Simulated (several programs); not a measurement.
**What each method gives for NaAsF6 (R-3)**

NaAsF6 (R-3) from a database of computed structures, relaxed with r2SCAN in the unnamed code, was computed with several methods. Space group R-3 (No. 148), trigonal; a = 5.154 Å, c = 14.151 Å in the conventional setting, 13.56 Å³ an atom. Na has 6 F at 2.29 Å; As has 6 F at 1.74 Å; F has 1 As at 1.74 Å and 1 Na at 2.29 Å. Calculated for a static, non-magnetic cell.

```cif
data_structure
_symmetry_space_group_name_H-M 'R-3:H'
_symmetry_Int_Tables_number 148
_cell_length_a 5.1541
_cell_length_b 5.1541
_cell_length_c 14.1510
_cell_angle_alpha 90.000
_cell_angle_beta 90.000
_cell_angle_gamma 120.000
_cell_volume 325.55
loop_
_atom_site_label
_atom_site_type_symbol
_atom_site_symmetry_multiplicity
_atom_site_Wyckoff_symbol
_atom_site_fract_x
_atom_site_fract_y
_atom_site_fract_z
_atom_site_occupancy
Na1 Na 3 b 0.33333 0.66667 0.16667 1
As1 As 3 a 0.00000 0.00000 0.00000 1
F1 F 18 f 0.94715 0.60284 0.26225 1
```

Gaps and times are for a single point on this cell; volume and bulk modulus come from each method's own relaxation or energy curve at fixed shape, which is too stiff where a cell has free coordinates or axes. Times are rough, from shared hosts (Arm Neoverse V1; Arm Neoverse V2), and each method has its own mesh and cell size. A double dagger marks a value from a curve with shape and coordinates held. PM6 (MOPAC), PM7 (MOPAC), GFN1-xTB (tblite), GFN2-xTB (tblite) treat a cluster of cells at its zone centre, which samples few k points: where these miss a band edge, the gap comes out too large for that reason alone. Gaps from k meshes are read at a limited set of points (mesh, symmetry points, PBE's band edges), so each method's own least gap may be somewhat smaller. xTB and the PM methods were fitted mostly to molecules, and can miss a solid's gap by electronvolts. Minimal bases can be far off for gaps. Times of the plane-wave rungs are withheld (a dash), since they come from other jobs, hosts and meshes; the meshes of hybrids and Hartree-Fock don't converge their gaps to the digits shown. GLLB-SC's gap includes the derivative discontinuity. d marks a direct gap, i an indirect one (no mark: not told apart), a dash a value that wasn't computed or didn't pass its checks.

| method | kind | gap (eV) | own volume (Å³/atom) | bulk modulus (GPa) | atoms computed | processor time |
| --- | --- | --- | --- | --- | --- | --- |
| light PBE (260 eV, its own mesh) | light plane-wave | 5.69 i | – | – | 8 | 1.4 s |
| GFN1-xTB (tblite) | tight binding | 4.98 | 13.91‡ | 49‡ | cluster | – |
| PM6 (MOPAC) | semi-empirical | 11.21 | – | – | cluster | – |
| PM7 (MOPAC) | semi-empirical | 11.83 | 13.12‡ | 101‡ | cluster | – |
| GFN2-xTB (tblite) | tight binding | 8.67 | 12.75‡ | 58‡ | cluster | – |
| PBE | semilocal | 5.81 i | 15.82 | 77‡ | 8 | – |
| PBE/SZV (CP2K) | small basis | 4.55 i | – | – | 8 | – |
| r2SCAN | semilocal | 6.68 i | 13.56 | 103‡ | 8 | – |
| PBE/DZVP (CP2K) | small basis | 5.55 i | 14.74‡ | 76‡ | 8 | – |
| GLLB-SC (GPAW) | model potential | 9.75 | – | – | 8 | – |
| PBE+SOC | semilocal | 5.81 i | – | – | 8 | – |
| HSE06 | hybrid | 8.29 i | – | – | 8 | – |
| PBE0 | hybrid | 9.07 i | – | – | 8 | – |

Against HSE06 (8.29 eV) the nearest gap at the points sampled is that of GFN2-xTB (tblite) (+0.38 eV) and the farthest that of PBE/SZV (CP2K) (-3.74 eV). HSE06 is only a yardstick of convenience: for gaps this wide it usually falls short of measured ones, so a larger value can be the better one.

Volumes against r2SCAN's: PBE +16.6 %.

Only the rows marked +SOC include spin-orbit coupling.
